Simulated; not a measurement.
# BiSb: a line through a two-coordinate scan

One line of a two-coordinate grid on BiSb (R3m, No. 160; 2 atoms in the cell): shift of Sb1 along [0 0 1] is varied, at c/a of the conventional cell at fixed volume = 2.762.

Program: an electronic-structure code. Level of theory: DFT LDA, scalar-relativistic, plane waves, PAW. These are calculated values, not measurements.

### 1 The starting structure

The structure is trigonal, space group R3m (No. 160). Conventional cell: a = 4.400 Å, b = 4.400 Å, c = 11.253 Å, α = 90.00°, β = 90.00°, γ = 120.00°. Sb (site symmetry 3m) is surrounded by 6 Bi at 2.99 to 3.35 Å. Bi (site symmetry 3m) has 6 Sb at 2.99 to 3.35 Å as nearest neighbours.

Structure file:

```
Sb Bi
1.0
     2.19982    1.27007    3.75084
    -2.19982    1.27007    3.75084
     0.00000   -2.54013    3.75084
Sb Bi
1 1
Direct
  0.76353 0.76353 0.76353
  0.23647 0.23647 0.23647
```

It goes back to a database entry, which need not be the stable form.

It is the result of an earlier relaxation at this level (volume 31.44 Å³/atom; gap on the mesh: 0.06 eV).

### 2 The scan

Atoms count from 1 in the order of the input.

The energy is mapped over a free internal coordinate and the cell.

First coordinate, shift of Sb1 along [0 0 1], its symmetry partners moved as symmetry demands (measured in the relaxed cell): 7 values from −0.250 Å. Second coordinate, c/a of the conventional cell at fixed volume: 7 values from 2.353 to 2.762.

Nothing else is relaxed (all other coordinates fixed). Energies count from the relaxed crystal. Points are written as (first, second).

### 3 The run at (−0.167 Å, 2.762)

Contents of input.yaml:

```yaml
crystal:
  lattice:
    - [2.1441045393, 1.237899333, 3.948297039]
    - [-2.1441045393, 1.237899333, 3.948297039]
    - [0.0, -2.4757986659, 3.948297039]
  atoms:
    - { symbol: Sb, position: [0.7783405047, 0.7783405047, 0.7783405047] }
    - { symbol: Bi, position: [0.2364726165, 0.2364726165, 0.2364726165] }
basis:
  ecutwfc: 420
kpoints:
  mp_grid: { grid: [9, 9, 9] }
hamiltonian:
  xc: lda
scf:
  occupations: { method: gaussian, width: 0.03 }
output:
  forces: true
  stress: true
  eigenvalues: true
```

The run is started by

```console
dft run input.yaml --threads 1 --pin off --max-ram 2048MiB --backend cpu --events-out ev --progress --plain --runs-dir out
```

Standard output, cut to the lines that bear on the results:

```text
Warning: RAYON_NUM_THREADS=1 ignored (pool sized by the plan → 1); use --threads N
[...]
Pseudopotentials: kind: paw
Pseudopotential: Sb, paw, valence charge 15, recommended cutoff 420 eV (normal), Sb.paw
Pseudopotential: Bi, paw, valence charge 15, recommended cutoff 420 eV (normal), Bi.paw
Functional definition: SPW92
[...]
Crystal: 2 atoms, lattice volume = 62.877 Å³
Basis set: ecut = 420 eV, 1225 PW (Γ)
Bands: 19, of which v1, the nominal top of the filled ones, is band 15 counted from 1 (14 counted from 0)
Symmetry: 6 space group operations
Space group: R3m (ITA 160), of the structure as read, at distance tolerance 4.0e-5 Å
k-points: 85 of 729 (time reversal used)
[...]
SCF iter   1: F=—  HF=-18421.615662 eV  |F-HF|=—  |Δ(HF+E_count)|=         —  Δρ=5.03e-3  dr2=6.83e-3  ethr=1.77e-3  ⟨swp⟩=6.5  Hψ=8910  notcnv=0
[...]
SCF iter   6: F=-18421.612076 eV  HF=-18421.612076 eV  |F-HF|=8.13e-8  |Δ(HF+E_count)|=   6.92e-7  Δρ=1.32e-5  dr2=9.68e-8  ethr=3.33e-10  ⟨swp⟩=5.2  Hψ=9565  notcnv=0
[...]
SCF converged after 6 iterations
Free energy (F): -18421.612076 eV
[...]
E sigma→0 (E₀):  -18421.612067 eV
Entropy (-TS):   -0.000018 eV (-0.009 meV/atom)
Fermi energy:    10.148483 eV
[...]
--- Forces (eV/Å), atoms counted from 1 ---
  atom   1  Sb    -0.00000000    -0.00000000    -0.80600042
  atom   2  Bi     0.00000000     0.00000000     0.80601747
[...]
--- Stress (GPa, compression-positive) ---
        3.743894      -0.000000       0.000000
        0.000000       3.743894      -0.000000
        0.000000      -0.000000       1.534912
  P = ⅓ Tr σ = 3.0076 GPa (30.076 kbar)
--- Band table (eV; the first three rows and the last of 85) ---
  k-point 0: bands = ["-18.7675", "-18.7675", "-18.7376", "-18.7376", "-18.7242", "-12.7508", "-12.7508", "-12.7222", "-12.7217", "-12.7217", "-3.2794", "4.1516", "8.1318", "8.7249", "8.7249", "12.0832", "12.9864", "12.9864", "16.0241"]
[...]
```

Run time: 11 s. Hardware: 1 thread of Arm Neoverse V1, shared host; peak memory 0.39 GiB.

That is 42 meV/atom from the zero.

### 4 Grid point (−0.083 Å, 2.762)

Changes to input.yaml since step 3:

```diff
@@ -6,3 +6,3 @@
   atoms:
-    - { symbol: Sb, position: [0.7783405047, 0.7783405047, 0.7783405047] }
+    - { symbol: Sb, position: [0.7709288256, 0.7709288256, 0.7709288256] }
     - { symbol: Bi, position: [0.2364726165, 0.2364726165, 0.2364726165] }
@@ -20 +20,5 @@
   eigenvalues: true
+  write_density: true
+  write_potential: true
+  elf: true
+  volumetric_format: npy
```

The run is started by

```console
dft run input.yaml --threads 1 --pin off --max-ram 2048MiB --backend cpu --events-out ev --progress --plain --runs-dir out
```

Standard output, cut to the lines that bear on the results:

```text
Warning: RAYON_NUM_THREADS=1 ignored (pool sized by the plan → 1); use --threads N
[...]
[... 4 set-up lines as earlier in the session ...]
[...]
Crystal: 2 atoms, lattice volume = 62.877 Å³
Basis set: ecut = 420 eV, 1225 PW (Γ)
Bands: 19, of which v1, the nominal top of the filled ones, is band 15 counted from 1 (14 counted from 0)
[... 2 set-up lines as earlier in the session ...]
k-points: 85 of 729 (time reversal used)
[...]
SCF iter   1: F=—  HF=-18421.662548 eV  |F-HF|=—  |Δ(HF+E_count)|=         —  Δρ=4.99e-3  dr2=6.86e-3  ethr=1.77e-3  ⟨swp⟩=6.4  Hψ=8758  notcnv=0
[...]
SCF iter   7: F=-18421.658567 eV  HF=-18421.658567 eV  |F-HF|=1.89e-8  |Δ(HF+E_count)|=   2.06e-7  Δρ=5.70e-6  dr2=1.96e-8  ethr=3.33e-10  ⟨swp⟩=10.9  Hψ=14104  notcnv=0
[...]
SCF converged after 7 iterations
Free energy (F): -18421.658567 eV
[...]
E sigma→0 (E₀):  -18421.658479 eV
Entropy (-TS):   -0.000176 eV (-0.088 meV/atom)
Fermi energy:    10.139678 eV
[...]
--- Forces (eV/Å), atoms counted from 1 ---
  atom   1  Sb     0.00000000    -0.00000000    -0.26740665
  atom   2  Bi     0.00000000     0.00000000     0.26741605
[...]
--- Stress (GPa, compression-positive) ---
        2.384571       0.000000       0.000000
        0.000000       2.384571      -0.000000
        0.000000      -0.000000      -0.094880
  P = ⅓ Tr σ = 1.5581 GPa (15.581 kbar)
--- Band table (eV; the first three rows and the last of 85) ---
  k-point 0: bands = ["-18.7531", "-18.7531", "-18.7314", "-18.7314", "-18.7233", "-12.7411", "-12.7411", "-12.7232", "-12.7202", "-12.7202", "-3.1857", "4.0713", "7.9627", "8.8186", "8.8186", "12.4248", "13.0386", "13.0386", "15.6988"]
[...]
```

Run time: 17 s. Hardware: 1 thread of Arm Neoverse V1, shared host; peak memory 0.39 GiB.

Axes a, b and c in the maps are those of the conventional cell.

Density in the ac plane at y = 0.333 (fractional), which holds Sb and Bi.

Ten even steps from ' ' (0.03 e/Å³) to '@' (14.06 e/Å³):
```
                
                
                
                
                
                
                
          ==::  
        ..@@**  
          ..    
                
                
                
                
                
                
          ::..  
        ..++==  
          ::::  
                
```
Columns run along a and rows up along c, over one cell in 8 and 20 even steps from the bottom left corner. Atoms in the plane (fractional): Sb at (0.67, 0.56), Bi at (0.67, 0.10).

ELF in the same plane.

Values, 12 rows by 6 columns:
```
0.45 0.51 0.44 0.12 0.06 0.12
0.45 0.55 0.45 0.14 0.04 0.14
0.34 0.41 0.34 0.10 0.07 0.11
0.19 0.22 0.19 0.52 0.57 0.51
0.46 0.11 0.44 0.30 0.01 0.30
0.45 0.31 0.45 0.38 0.25 0.39
0.35 0.40 0.34 0.25 0.25 0.24
0.19 0.29 0.19 0.05 0.02 0.06
0.45 0.46 0.45 0.21 0.15 0.22
0.45 0.43 0.45 0.38 0.39 0.39
0.35 0.12 0.34 0.41 0.13 0.39
0.19 0.25 0.20 0.43 0.48 0.42
```
Columns run along a and rows up along c, over one cell in 6 and 12 even steps from the bottom left corner. Atoms in the plane (fractional): Sb at (0.67, 0.56), Bi at (0.67, 0.10).

Both are smooth PAW fields of the valence electrons: close to the nuclei they are not physical.

Outside the cores ELF peaks at 0.60 beside Sb, off the lines to its neighbours, 1.4 Å from Sb; 0.58 on the Sb–Bi line, 1.3 Å from Sb; 0.48 beside Bi, off the lines to its neighbours, 1.2 Å from Bi.

Energy on the map's scale: 18 meV/atom.

### 5 The run at (0.083 Å, 2.762)

Changes to input.yaml since step 4:

```diff
@@ -6,3 +6,3 @@
   atoms:
-    - { symbol: Sb, position: [0.7709288256, 0.7709288256, 0.7709288256] }
+    - { symbol: Sb, position: [0.7561232414, 0.7561232414, 0.7561232414] }
     - { symbol: Bi, position: [0.2364726165, 0.2364726165, 0.2364726165] }
@@ -20,5 +20 @@
   eigenvalues: true
-  write_density: true
-  write_potential: true
-  elf: true
-  volumetric_format: npy
```

The run is started by

```console
dft run input.yaml --threads 1 --pin off --max-ram 2048MiB --backend cpu --events-out ev --progress --plain --runs-dir out
```

Standard output, cut to the lines that bear on the results:

```text
Warning: RAYON_NUM_THREADS=1 ignored (pool sized by the plan → 1); use --threads N
[...]
[... 4 set-up lines as earlier in the session ...]
[...]
Crystal: 2 atoms, lattice volume = 62.877 Å³
Basis set: ecut = 420 eV, 1225 PW (Γ)
Bands: 19, of which v1, the nominal top of the filled ones, is band 15 counted from 1 (14 counted from 0)
[... 2 set-up lines as earlier in the session ...]
k-points: 85 of 729 (time reversal used)
[...]
SCF iter   1: F=—  HF=-18421.645414 eV  |F-HF|=—  |Δ(HF+E_count)|=         —  Δρ=4.94e-3  dr2=6.59e-3  ethr=1.77e-3  ⟨swp⟩=6.4  Hψ=8574  notcnv=0
[...]
SCF iter   7: F=-18421.641174 eV  HF=-18421.641174 eV  |F-HF|=1.29e-8  |Δ(HF+E_count)|=   5.50e-7  Δρ=5.18e-6  dr2=1.42e-8  ethr=3.33e-10  ⟨swp⟩=4.0  Hψ=7742  notcnv=0
[...]
SCF converged after 7 iterations
Free energy (F): -18421.641174 eV
[...]
E sigma→0 (E₀):  -18421.641096 eV
Entropy (-TS):   -0.000156 eV (-0.078 meV/atom)
Fermi energy:    10.011149 eV
[...]
--- Forces (eV/Å), atoms counted from 1 ---
  atom   1  Sb     0.00000000     0.00000000     0.34673380
  atom   2  Bi     0.00000000    -0.00000000    -0.34672195
[...]
--- Stress (GPa, compression-positive) ---
        0.226097      -0.000000       0.000000
       -0.000000       0.226097      -0.000000
        0.000000      -0.000000      -2.851568
  P = ⅓ Tr σ = -0.7998 GPa (-7.998 kbar)
--- Band table (eV; the first three rows and the last of 85) ---
  k-point 0: bands = ["-18.7635", "-18.7635", "-18.7530", "-18.7455", "-18.7455", "-12.7591", "-12.7591", "-12.7547", "-12.7460", "-12.7460", "-3.0633", "3.9407", "7.7113", "8.9421", "8.9421", "13.0742", "13.1040", "13.1040", "15.0526"]
[...]
```

Run time: 11 s. Hardware: 1 thread of Arm Neoverse V1, shared host; peak memory 0.39 GiB.

On the map this point reads 27 meV/atom.

### 6 Point (0.167 Å, 2.762)

Changes to input.yaml since step 5:

```diff
@@ -6,3 +6,3 @@
   atoms:
-    - { symbol: Sb, position: [0.7561232414, 0.7561232414, 0.7561232414] }
+    - { symbol: Sb, position: [0.7487115623, 0.7487115623, 0.7487115623] }
     - { symbol: Bi, position: [0.2364726165, 0.2364726165, 0.2364726165] }
```

The run is started by

```console
dft run input.yaml --threads 1 --pin off --max-ram 2048MiB --backend cpu --events-out ev --progress --plain --runs-dir out
```

Standard output, cut to the lines that bear on the results:

```text
Warning: RAYON_NUM_THREADS=1 ignored (pool sized by the plan → 1); use --threads N
[...]
[... 4 set-up lines as earlier in the session ...]
[...]
Crystal: 2 atoms, lattice volume = 62.877 Å³
Basis set: ecut = 420 eV, 1225 PW (Γ)
Bands: 19, of which v1, the nominal top of the filled ones, is band 15 counted from 1 (14 counted from 0)
[... 2 set-up lines as earlier in the session ...]
k-points: 85 of 729 (time reversal used)
[...]
SCF iter   1: F=—  HF=-18421.613685 eV  |F-HF|=—  |Δ(HF+E_count)|=         —  Δρ=4.88e-3  dr2=6.14e-3  ethr=1.77e-3  ⟨swp⟩=6.4  Hψ=8523  notcnv=0
[...]
SCF iter   7: F=-18421.609377 eV  HF=-18421.609377 eV  |F-HF|=3.85e-8  |Δ(HF+E_count)|=   5.25e-7  Δρ=9.56e-6  dr2=3.46e-8  ethr=3.33e-10  ⟨swp⟩=4.0  Hψ=7700  notcnv=0
[...]
SCF converged after 7 iterations
Free energy (F): -18421.609377 eV
[...]
E sigma→0 (E₀):  -18421.609165 eV
Entropy (-TS):   -0.000423 eV (-0.211 meV/atom)
Fermi energy:    10.001959 eV
[...]
--- Forces (eV/Å), atoms counted from 1 ---
  atom   1  Sb    -0.00000000     0.00000000     0.38096317
  atom   2  Bi     0.00000000    -0.00000000    -0.38095493
[...]
--- Stress (GPa, compression-positive) ---
       -0.497299      -0.000000       0.000000
        0.000000      -0.497299      -0.000000
        0.000000      -0.000000      -3.736770
  P = ⅓ Tr σ = -1.5771 GPa (-15.771 kbar)
--- Band table (eV; the first three rows and the last of 85) ---
  k-point 0: bands = ["-18.7763", "-18.7763", "-18.7705", "-18.7547", "-18.7547", "-12.7777", "-12.7777", "-12.7767", "-12.7655", "-12.7655", "-3.0327", "3.8967", "7.6335", "8.9740", "8.9740", "13.1189", "13.1189", "13.3635", "14.7582"]
[...]
```

It took 11 s on 1 thread of Arm Neoverse V1, shared host; peak memory 0.39 GiB.

On the map this point reads 43 meV/atom.

### 7 Point (0.250 Å, 2.762)

Changes to input.yaml since step 6:

```diff
@@ -6,3 +6,3 @@
   atoms:
-    - { symbol: Sb, position: [0.7487115623, 0.7487115623, 0.7487115623] }
+    - { symbol: Sb, position: [0.7413087702, 0.7413087702, 0.7413087702] }
     - { symbol: Bi, position: [0.2364726165, 0.2364726165, 0.2364726165] }
```

The run is started by

```console
dft run input.yaml --threads 1 --pin off --max-ram 2048MiB --backend cpu --events-out ev --progress --plain --runs-dir out
```

Standard output, cut to the lines that bear on the results:

```text
Warning: RAYON_NUM_THREADS=1 ignored (pool sized by the plan → 1); use --threads N
[...]
[... 4 set-up lines as earlier in the session ...]
[...]
Crystal: 2 atoms, lattice volume = 62.877 Å³
Basis set: ecut = 420 eV, 1225 PW (Γ)
Bands: 19, of which v1, the nominal top of the filled ones, is band 15 counted from 1 (14 counted from 0)
[... 2 set-up lines as earlier in the session ...]
k-points: 85 of 729 (time reversal used)
[...]
SCF iter   1: F=—  HF=-18421.588409 eV  |F-HF|=—  |Δ(HF+E_count)|=         —  Δρ=4.87e-3  dr2=6.07e-3  ethr=1.77e-3  ⟨swp⟩=6.3  Hψ=8482  notcnv=0
[...]
SCF iter   7: F=-18421.584158 eV  HF=-18421.584158 eV  |F-HF|=3.55e-9  |Δ(HF+E_count)|=   1.40e-7  Δρ=2.65e-6  dr2=3.73e-9  ethr=3.33e-10  ⟨swp⟩=6.1  Hψ=8050  notcnv=0
[...]
SCF converged after 7 iterations
Free energy (F): -18421.584158 eV
[...]
E sigma→0 (E₀):  -18421.583803 eV
Entropy (-TS):   -0.000711 eV (-0.355 meV/atom)
Fermi energy:    9.970857 eV
[...]
--- Forces (eV/Å), atoms counted from 1 ---
  atom   1  Sb    -0.00000000     0.00000000     0.17087827
  atom   2  Bi     0.00000000    -0.00000000    -0.17087237
[...]
--- Stress (GPa, compression-positive) ---
       -1.026645       0.000000       0.000000
       -0.000000      -1.026645      -0.000000
        0.000000      -0.000000      -4.029600
  P = ⅓ Tr σ = -2.0276 GPa (-20.276 kbar)
--- Band table (eV; the first three rows and the last of 85) ---
  k-point 0: bands = ["-18.7951", "-18.7951", "-18.7909", "-18.7723", "-18.7723", "-12.7848", "-12.7848", "-12.7841", "-12.7734", "-12.7734", "-3.0174", "3.8700", "7.5917", "8.9880", "8.9880", "13.1241", "13.1241", "13.5813", "14.5379"]
[...]
```

Run time: 11 s. Hardware: 1 thread of Arm Neoverse V1, shared host; peak memory 0.39 GiB.

On the map this point reads 55 meV/atom.

### 8 The line in numbers

```
shift of Sb1 along [0 0 1], its symmetry partners moved as symmetry demands (measured in the relaxed cell) (Å)  step  energy (meV/atom)  slope (meV/atom per Å)  pressure (GPa)  band gap on the k-mesh (eV)  largest force on an atom (eV/Å)
                                                                                                        −0.250     –                 90                    −740             4.7                        0.131                             1.41
                                                                                                        −0.167     3                 42                    −424             3.0                        0.099                             0.81
                                                                                                        −0.083     4                 18                    −141             1.6                        0.041                             0.27
                                                                                                         0.000     –                 16                      76             0.3                        0.000                             0.14
                                                                                                         0.083     5                 27                     182            −0.8                        0.000                             0.35
                                                                                                         0.167     6                 43                     201            −1.6                        0.000                             0.38
                                                                                                         0.250     7                 55                      90            −2.0                        0.000                             0.17
```

Energies count from the relaxed crystal. Rows without a step come from runs not printed here or follow by symmetry. Slopes come from the forces and the stress, not from differences of energies.

The lowest point of the line is at 0.000 Å, 16 meV/atom from the zero. Energies and slopes round the minimum, fitted together, put the minimum at −0.0333 Å, with a curvature of about 2700 meV/atom per Å². The highest point, at −0.250 Å, lies 74 meV/atom above the lowest. The gap on the mesh closes on part of the line. This is one cut through a surface in two coordinates; the map's lowest point lies off it. With the other coordinates free, the energies away from the reference would be the same or lower. The gap on the mesh closes on part of the grid. Spin-orbit coupling is left out, which matters for the bands of Bi, Sb.
